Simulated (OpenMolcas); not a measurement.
# Os⁴⁺ among point charges: CASSCF and CASPT2 levels and susceptibility, part 2 of 2

How does a field of 2 point charges split the states of Os⁴⁺, and what χT follows?

OpenMolcas 26.06; ANO-RCC-VTZP, DKH2, active space 4 electrons in 5 orbitals (5d), orbitals: per spin and parity. Surroundings: 2 point charges of -2 e arranged as a linear pair (D∞h), 1.84 Å from the ion.

### 7 CASPT2: IPEA 0.25, imaginary shift 0.1 (closed shells correlated: 5s 5p)

File a.inp:

```
>>> COPY JOB001 $Project.JobIph
&CASPT2
Multistate=5 1 2 3 4 5
NoMult
Frozen=14 16
IPEA=0.25
Imaginary=0.1
MaxIter=60
WThr=0.0 0.3 0.05
PrWF=0.5
NoMix
>>> COPY JOB002 $Project.JobIph
&CASPT2
Multistate=45 1 2 3 4 5 6 7 8 9 10 11 12 13 14 15 16 17 18 19 20 21 22
23 24 25 26 27 28 29 30 31 32 33 34 35 36 37 38 39 40 41 42 43 44 45
NoMult
Frozen=14 16
IPEA=0.25
Imaginary=0.1
MaxIter=60
WThr=0.0 0.3 0.05
PrWF=0.5
NoMix
>>> COPY JOB003 $Project.JobIph
&CASPT2
Multistate=50 1 2 3 4 5 6 7 8 9 10 11 12 13 14 15 16 17 18 19 20 21 22
23 24 25 26 27 28 29 30 31 32 33 34 35 36 37 38 39 40 41 42 43 44 45 46
47 48 49 50
NoMult
Frozen=14 16
IPEA=0.25
Imaginary=0.1
MaxIter=60
WThr=0.0 0.3 0.05
PrWF=0.5
NoMix
```

The program printed:

```text
Orbital specifications:
      -----------------------

      Symmetry species                           1   2
                                                ag  au
      Frozen orbitals                           14  16
      Inactive orbitals                          1   3
      Active orbitals                            5   0
      Secondary orbitals                        31  34
      Deleted orbitals                           0   0
      Number of basis functions                 51  53
Type of calculation                        SS-CASPT2
      Fock operator                              state-specific
      IPEA shift                                 0.25
      Real shift                                 0.00
      Imaginary shift                            0.10
      The input orbitals will be transformed to quasi-canonical
Reference energy:      -17239.0117821340
      E2 (Non-variational):      -0.2711455020
      Shift correction:          -0.0000807370
      E2 (Variational):          -0.2712262390
      Total energy:          -17239.2830083730
      Residual norm:              0.0000000698
      Reference weight:           0.95995
      Contributions to the CASPT2 correlation energy
      Active & Virtual Only:         -0.0307242447
      One Inactive Excited:          -0.1317999223
      Two Inactive Excited:          -0.1086213350
Reference energy:      -17238.9831625176
      E2 (Non-variational):      -0.2748625267
      Shift correction:          -0.0000956185
      E2 (Variational):          -0.2749581452
      Total energy:          -17239.2581206628
      Residual norm:              0.0000001337
      Reference weight:           0.95814
      Contributions to the CASPT2 correlation energy
      Active & Virtual Only:         -0.0317305089
      One Inactive Excited:          -0.1323127573
      Two Inactive Excited:          -0.1108192605
::    CASPT2 Root  1     Total energy: -17239.28300837
::    CASPT2 Root  2     Total energy: -17239.25812066
::    CASPT2 Root  3     Total energy: -17239.25812066
::    CASPT2 Root  4     Total energy: -17239.18199593
::    CASPT2 Root  5     Total energy: -17239.18197664
Orbital specifications:
      -----------------------

      Symmetry species                           1   2
                                                ag  au
      Frozen orbitals                           14  16
      Inactive orbitals                          1   3
      Active orbitals                            5   0
      Secondary orbitals                        31  34
      Deleted orbitals                           0   0
      Number of basis functions                 51  53
Type of calculation                        SS-CASPT2
      Fock operator                              state-specific
      IPEA shift                                 0.25
      Real shift                                 0.00
      Imaginary shift                            0.10
      The input orbitals will be transformed to quasi-canonical
Reference energy:      -17238.9562987809
      E2 (Non-variational):      -0.2838638694
      Shift correction:          -0.0000981375
      E2 (Variational):          -0.2839620068
      Total energy:          -17239.2402607877
      Residual norm:              0.0000000624
      Reference weight:           0.95644
      Contributions to the CASPT2 correlation energy
      Active & Virtual Only:         -0.0414830867
      One Inactive Excited:          -0.1325199184
      Two Inactive Excited:          -0.1098608642
Reference energy:      -17238.9562987809
      E2 (Non-variational):      -0.2838639260
      Shift correction:          -0.0000981377
      E2 (Variational):          -0.2839620636
      Total energy:          -17239.2402608445
      Residual norm:              0.0000000624
      Reference weight:           0.95644
      Contributions to the CASPT2 correlation energy
      Active & Virtual Only:         -0.0414831408
      One Inactive Excited:          -0.1325199211
      Two Inactive Excited:          -0.1098608640
::    CASPT2 Root  1     Total energy: -17239.24026079
::    CASPT2 Root  2     Total energy: -17239.24026084
::    CASPT2 Root  3     Total energy: -17239.23877169
::    CASPT2 Root  4     Total energy: -17239.23877169
::    CASPT2 Root  5     Total energy: -17239.22010357
::    CASPT2 Root  6     Total energy: -17239.22010824
::    CASPT2 Root  7     Total energy: -17239.20557059
::    CASPT2 Root  8     Total energy: -17239.20557023
::    CASPT2 Root  9     Total energy: -17239.19842014
::    CASPT2 Root 10     Total energy: -17239.19346772
::    CASPT2 Root 11     Total energy: -17239.19374869
::    CASPT2 Root 12     Total energy: -17239.18598809
::    CASPT2 Root 13     Total energy: -17239.18307971
::    CASPT2 Root 14     Total energy: -17239.18307973
::    CASPT2 Root 15     Total energy: -17239.17881515
::    CASPT2 Root 16     Total energy: -17239.17881521
::    CASPT2 Root 17     Total energy: -17239.16621428
::    CASPT2 Root 18     Total energy: -17239.16375586
::    CASPT2 Root 19     Total energy: -17239.16375268
::    CASPT2 Root 20     Total energy: -17239.15572426
::    CASPT2 Root 21     Total energy: -17239.15572425
::    CASPT2 Root 22     Total energy: -17239.14019686
::    CASPT2 Root 23     Total energy: -17239.13157551
::    CASPT2 Root 24     Total energy: -17239.13157551
::    CASPT2 Root 25     Total energy: -17239.11398782
::    CASPT2 Root 26     Total energy: -17239.11398016
::    CASPT2 Root 27     Total energy: -17239.11473119
::    CASPT2 Root 28     Total energy: -17239.11473119
::    CASPT2 Root 29     Total energy: -17239.10960529
::    CASPT2 Root 30     Total energy: -17239.10960498
Orbital specifications:
      -----------------------

      Symmetry species                           1   2
                                                ag  au
      Frozen orbitals                           14  16
      Inactive orbitals                          1   3
      Active orbitals                            5   0
      Secondary orbitals                        31  34
      Deleted orbitals                           0   0
      Number of basis functions                 51  53
Type of calculation                        SS-CASPT2
      Fock operator                              state-specific
      IPEA shift                                 0.25
      Real shift                                 0.00
      Imaginary shift                            0.10
      The input orbitals will be transformed to quasi-canonical
Reference energy:      -17238.9295956264
      E2 (Non-variational):      -0.2923053873
      Shift correction:          -0.0000996104
      E2 (Variational):          -0.2924049978
      Total energy:          -17239.2220006242
      Residual norm:              0.0000000599
      Reference weight:           0.95475
      Contributions to the CASPT2 correlation energy
      Active & Virtual Only:         -0.0490124693
      One Inactive Excited:          -0.1292593512
      Two Inactive Excited:          -0.1140335668
Reference energy:      -17238.9118639815
      E2 (Non-variational):      -0.2925970615
      Shift correction:          -0.0001203004
      E2 (Variational):          -0.2927173619
      Total energy:          -17239.2045813434
      Residual norm:              0.0000000895
      Reference weight:           0.95337
      Contributions to the CASPT2 correlation energy
      Active & Virtual Only:         -0.0506925408
      One Inactive Excited:          -0.1269056215
      Two Inactive Excited:          -0.1149988992
::    CASPT2 Root  1     Total energy: -17239.22200062
::    CASPT2 Root  2     Total energy: -17239.20458134
::    CASPT2 Root  3     Total energy: -17239.20455573
::    CASPT2 Root  4     Total energy: -17239.19023266
::    CASPT2 Root  5     Total energy: -17239.19023266
::    CASPT2 Root  6     Total energy: -17239.17435831
::    CASPT2 Root  7     Total energy: -17239.17435831
::    CASPT2 Root  8     Total energy: -17239.15835136
::    CASPT2 Root  9     Total energy: -17239.15834094
::    CASPT2 Root 10     Total energy: -17239.15738147
::    CASPT2 Root 11     Total energy: -17239.15215453
::    CASPT2 Root 12     Total energy: -17239.15215439
::    CASPT2 Root 13     Total energy: -17239.15219307
::    CASPT2 Root 14     Total energy: -17239.15222838
::    CASPT2 Root 15     Total energy: -17239.13902507
::    CASPT2 Root 16     Total energy: -17239.13902175
::    CASPT2 Root 17     Total energy: -17239.14110385
::    CASPT2 Root 18     Total energy: -17239.14109855
::    CASPT2 Root 19     Total energy: -17239.13602630
::    CASPT2 Root 20     Total energy: -17239.13602557
::    CASPT2 Root 21     Total energy: -17239.12190830
::    CASPT2 Root 22     Total energy: -17239.12190832
::    CASPT2 Root 23     Total energy: -17239.11204029
::    CASPT2 Root 24     Total energy: -17239.10807345
::    CASPT2 Root 25     Total energy: -17239.10807429
::    CASPT2 Root 26     Total energy: -17239.08093154
::    CASPT2 Root 27     Total energy: -17239.08093937
::    CASPT2 Root 28     Total energy: -17239.09343135
::    CASPT2 Root 29     Total energy: -17239.09343134
::    CASPT2 Root 30     Total energy: -17239.07001252
```

This run took 36 s in all on 1 thread, shared host.

SS-CASPT2: lowest energy less the reference's lowest, -0.2712 hartree; reference weights 0.936 to 0.960.

States without spin-orbit coupling:

| state | degeneracy | E (cm-1) | free-ion L (%) |
| --- | --- | --- | --- |
| 5Sigma | 1 | 0 | D (100) |
| 5Pi | 2 | 5462 | D (100) |
| 3Phi | 2 | 9382 | H (37) |
| 3Pi | 2 | 9709 | D (40) |
| 1Sigma | 1 | 13390 | G (55) |
| 3Delta | 2 | 13805 | H (40) |
| 3Gamma | 2 | 16996 | H (63) |
| 1Phi | 2 | 17216 | F (71) |
| 3Sigma | 1 | 18565 | P (58) |
| 3Delta | 2 | 19621 | F (60) |
| 1Pi | 2 | 20362 | G (72) |
| 3Sigma | 1 | 21293 | G (60) |
| 3Pi | 2 | 21932 | H (46) |
| 5Delta | 2 | 22172 | D (100) |
| 3H | 2 | 22868 | H (100) |
| 1I | 2 | 23846 | I (100) |
| 3Sigma | 1 | 25633 | H (89) |
| 3Phi | 2 | 26173 | F (76) |
| 1Delta | 2 | 27360 | G (70) |
| 1Sigma | 1 | 27572 | S (47) |
| 3Pi | 2 | 27936 | P (39) |
| 1Delta | 2 | 28707 | F (38) |
| 1H | 2 | 28719 | I (100) |
| 1Delta | 2 | 31145 | D (58) |

With spin-orbit coupling:

```
E (cm-1)  Degeneracy  2S+1                g
       0           1     5                 
    1820           2     5   0.00 0.00 3.96
    2670           2     5   0.00 0.00 7.19
    7200           2     3   0.00 0.00 7.39
    8500           1     5                 
    8960           2     5   0.00 0.00 4.81
    9340           1     5                 
    9440           2     5   0.00 0.00 5.86
    9800           2     5   0.00 0.00 2.80
   12010           2     3   0.00 0.00 5.60
   12960           2     5   0.00 0.00 8.41
   13820           2     3   0.00 0.00 9.80
   14640           1     3                 
   14720           2     3   0.00 0.00 2.08
   15640           2     3   0.00 0.00 3.07
   18550           2     3   0.00 0.00 8.17
   18730           1     1                 
   18980           2     3   0.00 0.00 7.67
   20040           1     3                 
   20730           2     3   0.00 0.00 4.06
   20790           2     3   0.00 0.00 1.65
   22060           2     3  0.00 0.00 11.69
   22190           2     3   0.00 0.00 2.64
   22440           2     3   0.00 0.00 4.98
```

Powder χT (cm³ K/mol): 0.00 at 2 K, 0.00 at 5 K, 0.01 at 10 K, 0.02 at 20 K, 0.04 at 50 K, 0.08 at 100 K, 0.12 at 150 K, 0.17 at 200 K, 0.21 at 250 K, 0.25 at 300 K.

### 8 The methods side by side

A. CASSCF
B. SS-CASPT2, IPEA 0.25, imaginary shift 0.1 (closed shells correlated: 5s 5p)

| method | ground state | first state of that spin (cm-1) | first gap with spin-orbit (cm-1) | χT at 300 K |
| --- | --- | --- | --- | --- |
| A | 5Sigma | 5Pi 6281 | 1432.2 | 0.35 |
| B | 5Sigma | 5Pi 5462 | 1823.6 | 0.25 |

### 9 Outcome

What follows sums up all 2 parts.

```
                                            quantity                                                                        value
                                              method  SS-CASPT2, IPEA 0.25, imaginary shift 0.1 (closed shells correlated: 5s 5p)
                              spin-free ground state                                           5Sigma, 1-fold in its orbital part
first state of the same spin within the active space                                                             5Pi at 5460 cm⁻¹
                                        lowest level                                                                       1-fold
                                          next level                                                                  1823.6 cm⁻¹
                                         χT at 300 K                                                               0.25 cm³ K/mol
                           effective moment at 300 K                                                                      1.41 μB
```

Cost by method:

| method | time of its own steps | time with the reference |
| --- | --- | --- |
| A. CASSCF | 30 s | 30 s |
| B. SS-CASPT2, IPEA 0.25, imaginary shift 0.1, +5s 5p | 36 s | 66 s |

Times are of one thread on a shared host.

In words: The spin-free ground state (5Sigma) comes to 100 % from free-ion D terms and keeps the highest spin of the shell. χT at 300 K is 0.25, against 3.01 cm³ K/mol for the spin alone, so spin-orbit coupling lowers it. An active space of the d shell alone favours high spin; real ions in strong fields can be low spin. CASPT2 does not keep the components of a term degenerate, and the means are used. The field of point charges can differ much from that of real complexes. With metal d orbitals alone active, the gaps between spin states are rough; where two lie within a few thousand cm-1, their order is open. Point charges carry no covalency, so the field is a model and not that of real ligands.
